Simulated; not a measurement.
# TiPd3: a listed cell, distorted in several ways

A set of self-consistent runs on TiPd3 under moves of single atoms, further strains and shifts, swapped elements, other functionals, to map its energy surface near the listed cell.

Computed with an electronic-structure code (DFT PBE, scalar-relativistic, plane waves, PAW, unless a step's input says otherwise).

1 further run of the same task is left out (set aside as unsound or not needed).

## Step 1: Starting point

It takes space group Pm-3m (No. 221, cubic). The conventional cell has a = 3.820 Å, b = 3.820 Å, c = 3.820 Å, α = 90.00°, β = 90.00°, γ = 90.00°. Around Ti (site symmetry m-3m) lie 12 Pd at 2.70 Å. Pd (site symmetry 4/mmm) is surrounded by 4 Ti at 2.70 Å and 8 Pd at 2.70 Å.

Coordinates:

```cif
data_structure
_symmetry_space_group_name_H-M 'Pm-3m'
_symmetry_Int_Tables_number 221
_cell_length_a 3.8200
_cell_length_b 3.8200
_cell_length_c 3.8200
_cell_angle_alpha 90.000
_cell_angle_beta 90.000
_cell_angle_gamma 90.000
_cell_volume 55.74
loop_
_atom_site_label
_atom_site_type_symbol
_atom_site_symmetry_multiplicity
_atom_site_Wyckoff_symbol
_atom_site_fract_x
_atom_site_fract_y
_atom_site_fract_z
_atom_site_occupancy
Ti1 Ti 1 a 0.00000 0.00000 0.00000 1
Pd1 Pd 3 c 0.00000 0.50000 0.50000 1
```

The structure comes from the Crystallography Open Database.

## Step 2: One element swapped, cell strained: Ti → Co, first probe

The change: Co takes all sites of Ti, and lengths are scaled by 0.965 as a first guess of the size; strain xx, yy, zz, yz, xz, xy = +0.5, +0.5, +0.5, +0.0, +0.0, +0.0 %.

input.yaml reads:

```yaml
crystal:
  lattice:
    - [3.7027410814, 0.0, 0.0]
    - [0.0, 3.7027410814, 0.0]
    - [0.0, 0.0, 3.7027410814]
  atoms:
    - { symbol: Co, position: [0.0, 0.0, 0.0], spin: 3.0 }
    - { symbol: Pd, position: [0.0, 0.5, 0.5] }
    - { symbol: Pd, position: [0.5, 0.0, 0.5] }
    - { symbol: Pd, position: [0.5, 0.5, 0.0] }
basis:
  ecutwfc: 420
kpoints:
  mp_grid: { grid: [6, 6, 6] }
hamiltonian:
  xc: pbe
scf:
  occupations: { method: gaussian, width: 0.1 }
  lower_state_search: "off"
output:
  forces: true
  stress: true
  eigenvalues: true
  populations: true
magnetization:
  spin_polarized: true
```

Output (excerpt; [...] marks lines left out):

```text
[...]
SCF converged after 21 iterations
Magnetization: 2.5811 μB (36.7905 up, 34.2095 down)
Absolute magnetization: 2.8631 μB (∫|ρ↑−ρ↓|, with the PAW one-centre terms)
Spin contamination: 0.0729 ħ² per cell (⟨S²⟩ above its minimum at these occupations)
Per-site moments (μB) at R_I (Å): [(1.8409409426213268, 1.0800212476498297), (0.28801753194305546, 1.0800212476498297), (0.2880175319430559, 1.0800212476498297), (0.28801753194305535, 1.0800212476498297)]
Free energy (F): -26043.923385 eV
[...]
E sigma→0 (E₀):  -26043.909583 eV
Entropy (-TS):   -0.027605 eV (-6.901 meV/atom)
Fermi energy:    22.173013 eV
[...]
--- Forces (eV/Å), atoms counted from 1 ---
  atom   1  Co    -0.00000000    -0.00000000     0.00000000
  atom   2  Pd     0.00000000     0.00000000     0.00000000
  atom   3  Pd    -0.00000000    -0.00000000    -0.00000000
  atom   4  Pd     0.00000000    -0.00000000     0.00000000
[...]
--- Stress (GPa, compression-positive) ---
       30.398888       0.000000       0.000000
        0.000000      30.398888       0.000000
        0.000000       0.000000      30.398888
  P = ⅓ Tr σ = 30.3989 GPa (303.989 kbar)
--- Band table (eV; the first three rows and the last of 40) ---
[...]
--- Löwdin populations: 4 sites ---
  site symbol       q [e]    m [muB]
     0     Co     17.2847     1.8168
     1     Pd     17.3616     0.3056
     2     Pd     17.3616     0.3056
     3     Pd     17.3616     0.3056
  spilling = 0.022967 (of n_electrons = 71.000000)
```

It took 3.3 s on 1 thread of an x86-64 CPU, shared host; peak memory 0.37 GiB.

Site by site:

| atom | moment in the atom's sphere (μB) | Löwdin electrons |
| --- | --- | --- |
| Co1 | 1.84 | 17.28 |
| Pd2 | 0.29 | 17.36 |
| Pd3 | 0.29 | 17.36 |
| Pd4 | 0.29 | 17.36 |

The Löwdin counts miss 1.63 of the 71 electrons, which the atomic orbitals do not span, so they are no charges.

## Step 3: Substitution of an element, cell strained: Ti → Co

input.yaml reads:

```yaml
crystal:
  lattice:
    - [3.7027410814, 0.0, 0.0]
    - [0.0, 3.7027410814, 0.0]
    - [0.0, 0.0, 3.7027410814]
  atoms:
    - { symbol: Co, position: [0.0, 0.0, 0.0], spin: 2.03 }
    - { symbol: Pd, position: [0.0, 0.5, 0.5], spin: 0.32 }
    - { symbol: Pd, position: [0.5, 0.0, 0.5], spin: 0.32 }
    - { symbol: Pd, position: [0.5, 0.5, 0.0], spin: 0.32 }
basis:
  ecutwfc: 420
kpoints:
  mp_grid: { grid: [12, 12, 12] }
hamiltonian:
  xc: pbe
scf:
  occupations: { method: gaussian, width: 0.1 }
output:
  forces: true
  stress: true
  eigenvalues: true
  populations: true
magnetization:
  spin_polarized: true
```

Output:

```text
Warning: RAYON_NUM_THREADS=1 ignored (pool sized by the plan → 1); use --threads N
Engine: dft, x86_64-unknown-linux-gnu
Pseudopotentials: kind: paw
Pseudopotential: Co, paw, valence charge 17, recommended cutoff 420 eV (normal), Co.paw
Pseudopotential: Pd, paw, valence charge 18, recommended cutoff 420 eV (normal), Pd.paw
Functional definition: PBE
  parameter kappa = 0.804
  parameter beta = 0.06672455060314922
  exchange = pbe_x(kappa = kappa, mu = beta*pi^2/3)
  correlation = pbe_c(beta = beta)
Crystal: 4 atoms, lattice volume = 50.766 Å³
Basis set: ecut = 420 eV, 1021 PW (Γ), exchange–correlation on 50×50×50 points (8 copies of the dense FFT grid, shifted against one another)
Bands: 45, of which v1, the nominal top of the filled ones, is band 36 counted from 1 (35 counted from 0)
Symmetry: 48 space group operations
Space group: Pm-3m (ITA 221), of the structure as read, at distance tolerance 3.7e-5 Å
Magnetic group: BNS 221.92 (UNI 1594), of the structure as read, at distance tolerance 3.7e-5 Å
k-points: 84 of 1728
Non-local potential: Co, projectors of the file, l = 0: 3, l = 1: 2, l = 2: 3, l = 3: 1
Non-local potential: Pd, projectors of the file, l = 0: 2, l = 1: 2, l = 2: 2, l = 3: 1
PAW form: soft (Blöchl's): semilocal exchange-correlation on the pseudo side does not see the compensation charge
PAW one-centre angular grid: Co, 590 points (default); XC on 64 Gauss nodes
PAW one-centre angular grid: Pd, 590 points (default); XC on 64 Gauss nodes
Initial density: superposition of atomic densities (chi_scale 0.1, normalization cell)
Starting moments: Σ|m| = 2.99 μB on 4 of 4 sites
Initial wavefunctions: pseudopotential atomic-orbital guess
Functional: x = pbe(κ = 0.804, μ = 0.2195149727645171), c = pbe(β = 0.06672455060314922)
SCF iter   1: F=—  HF=-26046.289990 eV  |F-HF|=—  |Δ(HF+E_count)|=         —  Δρ=1.41e-1 (↑1.03e-1 ↓1.41e-1)  dr2=3.52e1  dr2_m=8.68e-1  M=1.956 μB ∫|m|=2.024 μB  β_m=0.30  ethr=3.10e-3  ⟨swp⟩=5.9  Hψ=27447  notcnv=0  defer=70
Mixer restart at iter 1: flushing history
preconditioner: auto → Kerker (q_TF=auto, 2.885 Å⁻¹)  [metal: Δε(μ)=0.007 eV  Ē_g=9.729 eV  σ=0.100 eV  W_gap=0.04  n_scr=18 (ndim 8)  ℏωp=32.5 eV  f_vac=0.000  D(μ)=4.98/eV (n_scr^D=80)]
spin=Collinear: Kerker preconditioning applied to the charge; magnetization (m = ρ↑ − ρ↓) channel mixes plain (no charge-response kernel on spin).
SCF iter   2: F=—  HF=-26045.121078 eV  |F-HF|=—  |Δ(HF+E_count)|=    1.17e0  Δρ=6.02e-2 (↑5.03e-2 ↓6.02e-2)  dr2=8.71e0  dr2_m=4.98e-2  M=2.407 μB ∫|m|=2.502 μB  β_m=0.41  ethr=3.10e-3  ⟨swp⟩=3.1  Hψ=14839  notcnv=0  defer=523
SCF iter   3: F=—  HF=-26044.039857 eV  |F-HF|=—  |Δ(HF+E_count)|=    1.08e0  Δρ=2.20e-2 (↑2.20e-2 ↓2.13e-2)  dr2=1.24e0  dr2_m=2.90e-2  M=2.647 μB ∫|m|=2.787 μB  β_m=0.46  ethr=3.10e-3  ⟨swp⟩=2.4  Hψ=13000  notcnv=0  defer=499
SCF iter   4: F=—  HF=-26043.908448 eV  |F-HF|=—  |Δ(HF+E_count)|=   1.31e-1  Δρ=2.42e-2 (↑1.28e-2 ↓2.42e-2)  dr2=1.83e-1  dr2_m=8.15e-2  M=2.798 μB ∫|m|=2.976 μB  β_m=0.71  ethr=1.75e-3  ⟨swp⟩=2.1  Hψ=9450  notcnv=0  defer=499
SCF iter   5: F=—  HF=-26043.921575 eV  |F-HF|=—  |Δ(HF+E_count)|=         —  Δρ=2.02e-2 (↑4.26e-3 ↓2.02e-2)  dr2=1.92e-1  dr2_m=3.61e-2  M=2.923 μB ∫|m|=3.143 μB  β_m=0.71  ethr=2.58e-4  ⟨swp⟩=2.1  Hψ=15349  notcnv=0  defer=511
Mixer restart at iter 5: flushing history
SCF iter   6: F=—  HF=-26043.961643 eV  |F-HF|=—  |Δ(HF+E_count)|=   4.01e-2  Δρ=1.01e-2 (↑1.01e-2 ↓6.03e-3)  dr2=4.83e-2  dr2_m=2.11e-3  M=2.888 μB ∫|m|=3.115 μB  β_m=0.62  ethr=2.58e-4  ⟨swp⟩=2.0  Hψ=14689  notcnv=0  defer=511
SCF iter   7: F=—  HF=-26043.936608 eV  |F-HF|=—  |Δ(HF+E_count)|=   2.50e-2  Δρ=6.43e-3 (↑1.10e-3 ↓6.43e-3)  dr2=2.46e-2  dr2_m=4.32e-3  M=2.924 μB ∫|m|=3.153 μB  β_m=0.68  ethr=6.80e-5  ⟨swp⟩=2.0  Hψ=15830  notcnv=0  defer=511
SCF iter   8: F=—  HF=-26043.935408 eV  |F-HF|=—  |Δ(HF+E_count)|=   1.20e-3  Δρ=4.93e-4 (↑4.93e-4 ↓4.55e-4)  dr2=1.58e-4  dr2_m=2.84e-5  M=2.910 μB ∫|m|=3.141 μB  β_m=0.84  ethr=3.47e-5  ⟨swp⟩=2.0  Hψ=8528  notcnv=0  defer=511
SCF iter   9: F=—  HF=-26043.935625 eV  |F-HF|=—  |Δ(HF+E_count)|=   2.17e-4  Δρ=5.54e-4 (↑3.86e-4 ↓5.54e-4)  dr2=1.83e-4  dr2_m=1.00e-5  M=2.909 μB ∫|m|=3.141 μB  β_m=0.92  ethr=2.22e-7  ⟨swp⟩=2.0  Hψ=13560  notcnv=0  defer=511
SCF iter  10: F=—  HF=-26043.935652 eV  |F-HF|=—  |Δ(HF+E_count)|=   2.77e-5  Δρ=1.23e-4 (↑1.23e-4 ↓9.28e-5)  dr2=9.86e-6  dr2_m=7.10e-7  M=2.910 μB ∫|m|=3.142 μB  β_m=0.86  ethr=2.22e-7  ⟨swp⟩=2.0  Hψ=13250  notcnv=0  defer=511
SCF iter  11: F=—  HF=-26043.935629 eV  |F-HF|=—  |Δ(HF+E_count)|=   2.33e-5  Δρ=5.10e-5 (↑3.70e-5 ↓5.10e-5)  dr2=1.22e-6  dr2_m=7.15e-7  M=2.910 μB ∫|m|=3.143 μB  β_m=0.93  ethr=1.39e-8  ⟨swp⟩=2.0  Hψ=13512  notcnv=0  defer=511
SCF iter  12: F=—  HF=-26043.935629 eV  |F-HF|=—  |Δ(HF+E_count)|=   2.39e-7  Δρ=3.89e-5 (↑8.36e-6 ↓3.89e-5)  dr2=8.07e-7  dr2_m=1.31e-7  M=2.910 μB ∫|m|=3.143 μB  β_m=0.86  ethr=1.72e-9  ⟨swp⟩=2.0  Hψ=10399  notcnv=0  defer=511
SCF iter  13: F=—  HF=-26043.935629 eV  |F-HF|=—  |Δ(HF+E_count)|=   2.72e-8  Δρ=1.73e-5 (↑3.19e-6 ↓1.73e-5)  dr2=1.54e-7  dr2_m=2.96e-8  M=2.910 μB ∫|m|=3.143 μB  β_m=0.93  ethr=1.14e-9  ⟨swp⟩=1.2  Hψ=7597  notcnv=0  defer=511
SCF iter  14: F=—  HF=-26043.935629 eV  |F-HF|=—  |Δ(HF+E_count)|=  7.60e-10  Δρ=4.72e-6 (↑6.08e-7 ↓4.72e-6)  dr2=1.02e-8  dr2_m=2.45e-9  M=2.910 μB ∫|m|=3.143 μB  β_m=0.97  ethr=2.17e-10  ⟨swp⟩=1.6  Hψ=7923  notcnv=0  defer=511
SCF iter  15: F=-26043.935629 eV  HF=-26043.935629 eV  |F-HF|=1.19e-9  |Δ(HF+E_count)|=  2.91e-10  Δρ=1.47e-6 (↑2.25e-7 ↓1.47e-6)  dr2=1.36e-9  dr2_m=2.10e-10  M=2.910 μB ∫|m|=3.143 μB  ethr=1.44e-11  ⟨swp⟩=7.9  Hψ=29846  notcnv=0
SCF 1 converged in 15 iterations: F = -26043.935629 eV  dr2 = 1.36e-9
SCF converged after 15 iterations
Magnetization: 2.9102 μB (36.9551 up, 34.0449 down)
Absolute magnetization: 3.1427 μB (∫|ρ↑−ρ↓|, with the PAW one-centre terms)
Spin contamination: 0.0642 ħ² per cell (⟨S²⟩ above its minimum at these occupations)
Per-site moments (μB) at R_I (Å): [(1.9431868167768607, 1.0800212476498297), (0.3567779712400616, 1.0800212476498297), (0.3567779712400615, 1.0800212476498297), (0.35677797124006144, 1.0800212476498297)]
Free energy (F): -26043.935629 eV
Harris-Foulkes:  -26043.935629 eV  (|F-HF|=1.19e-9)
Internal energy: -26043.908569 eV  (E = F + TS)
E sigma→0 (E₀):  -26043.922099 eV
Entropy (-TS):   -0.027060 eV (-6.765 meV/atom)
Fermi energy:    22.144474 eV
--- Per-component energies (eV) ---
  E_band       = -509.586395
  E_kinetic    = 2003.430031
  E_local      = -7664.704046  (includes V_loc(G=0)·N_el)
  E_nonlocal   = 1108.247513
  E_hartree    = 3184.784912
  E_xc         = -669.316790
  E_vxc        = -845.981696  (∫ρ·V_xc dr)
  E_paw        = -12767.846202  (= ΣΔE_a)
  E_vpaw       = -1480.147698  (= ΣTr[D̂ρ^β])
  E_aug_tail   = 0.000634  (compensation charges beyond the density's cutoff)
  E_ewald      = -11238.504621
  E_smearing   = -0.027060  (= −TS)
  E_closure    = 0.000000  (closes the sum)
  Σ components = -26043.935629   (vs F -26043.935629, Δ=0.00e0)
--- Forces (eV/Å), atoms counted from 1 ---
  atom   1  Co    -0.00000000     0.00000000     0.00000000
  atom   2  Pd     0.00000000    -0.00000000     0.00000000
  atom   3  Pd     0.00000000    -0.00000000    -0.00000000
  atom   4  Pd     0.00000000     0.00000000    -0.00000000
  max |Σ_I F_I| component: 9.10e-29 eV/Å
--- Stress (GPa, compression-positive) ---
       30.788250       0.000000       0.000000
       -0.000000      30.788250       0.000000
        0.000000       0.000000      30.788250
  P = ⅓ Tr σ = 30.7883 GPa (307.883 kbar)
--- Band table (eV; the first three rows and the last of 168) ---
  k-point 0 ↑: bands = ["-74.0912", "-62.7836", "-62.6776", "-62.6776", "-37.3655", "-37.3655", "-37.3655", "-28.7099", "-28.7099", "-28.7099", "-28.4215", "-28.4215", "-28.4215", "-28.2456", "-28.2456", "-28.2456", "13.6406", "15.1308", "15.9716", "15.9716", "15.9974", "15.9974", "15.9974", "18.6558", "18.6558", "18.6558", "20.3464", "20.3464", "21.4461", "21.4461", "21.4904", "21.4904", "21.4904", "21.8636", "22.2691", "22.2691", "22.2691", "24.9735", "24.9735", "24.9735", "33.0784", "33.2352", "33.2352", "34.9615", "34.9615"]
  k-point 1 ↑: bands = ["-74.0912", "-62.7820", "-62.6792", "-62.6776", "-37.3654", "-37.3654", "-37.3654", "-28.7054", "-28.7054", "-28.7026", "-28.4228", "-28.4228", "-28.4219", "-28.2541", "-28.2489", "-28.2489", "13.7338", "15.1924", "16.0058", "16.0310", "16.0384", "16.0508", "16.0508", "18.6069", "18.6918", "18.6918", "20.2985", "20.3640", "21.3132", "21.3132", "21.3718", "21.4175", "21.4894", "21.7976", "22.0295", "22.0295", "22.2693", "24.5601", "25.3686", "25.3686", "33.0515", "33.2290", "33.6609", "34.9262", "34.9815"]
  k-point 2 ↑: bands = ["-74.0911", "-62.7774", "-62.6839", "-62.6776", "-37.3654", "-37.3653", "-37.3653", "-28.6927", "-28.6927", "-28.6813", "-28.4268", "-28.4268", "-28.4230", "-28.2790", "-28.2583", "-28.2583", "14.0075", "15.3701", "16.1008", "16.1297", "16.2103", "16.2103", "16.2317", "18.4666", "18.7985", "18.7985", "20.1604", "20.4155", "20.7817", "20.7817", "21.1622", "21.3183", "21.4865", "21.6215", "21.6215", "21.6230", "22.2698", "23.5600", "26.2589", "26.2589", "32.8356", "33.2132", "34.5149", "34.8143", "34.8143"]
  k-point 83 ↓: bands = ["-71.8163", "-62.4003", "-62.4003", "-62.4003", "-35.1450", "-35.1450", "-35.1450", "-28.5605", "-28.3422", "-28.3422", "-28.3422", "-27.9535", "-27.9535", "-27.9402", "-27.9402", "-27.9402", "15.4786", "16.2086", "16.2086", "16.2086", "18.5025", "18.5025", "18.5025", "19.2621", "19.2621", "19.2621", "19.7977", "19.7977", "22.1797", "22.1797", "22.1797", "22.2808", "22.2808", "22.2808", "22.6719", "22.6719", "22.7267", "22.7267", "22.7267", "22.8072", "29.5921", "30.0928", "30.0928", "30.0928", "39.0136"]
--- Löwdin populations: 4 sites ---
  site symbol       q [e]    m [muB]
     0     Co     17.2746     1.9250
     1     Pd     17.3510     0.3614
     2     Pd     17.3510     0.3614
     3     Pd     17.3510     0.3614
  spilling = 0.023557 (of n_electrons = 71.000000)
```

It took 12 s on 1 thread of an x86-64 CPU, shared host; peak memory 0.59 GiB.

By site:

| atom | moment in the atom's sphere (μB) | Löwdin electrons |
| --- | --- | --- |
| Co1 | 1.94 | 17.27 |
| Pd2 | 0.36 | 17.35 |
| Pd3 | 0.36 | 17.35 |
| Pd4 | 0.36 | 17.35 |

The Löwdin counts miss 1.67 of the 71 electrons, which the atomic orbitals do not span, so they are no charges.

(Part 1 of 2 ends here.)
